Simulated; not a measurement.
# KCaCl3: a relaxation, part 2 of 2

Aim: relax the cell and atoms of KCaCl3.

DFT PBEsol, scalar-relativistic, plane waves, PAW. Earlier steps stand in the parts before.

## (6) Results

The summary covers parts 1 to 2. Changes of volume or cell count from the first structure of part 1.

| quantity | value |
| --- | --- |
| relaxed cell | a = 5.306 Å, b = 5.306 Å, c = 5.306 Å, α = 90.00°, β = 90.00°, γ = 90.00° |
| space group (0.01 Å) | Pm-3m (No. 221) |
| volume | 29.87 Å³/atom |
| formation energy (elements from runs with the same settings, not shown) | -2.26 eV/atom |
| gap on the mesh | 4.74 eV |
| step 4, run with xc lda+u (against step 3) | refused |

The cell shrank by 4.8 % in volume on relaxing.

These are semilocal Kohn-Sham gaps, which aren't the measured quantity. Such gaps usually fall short of the measured ones.
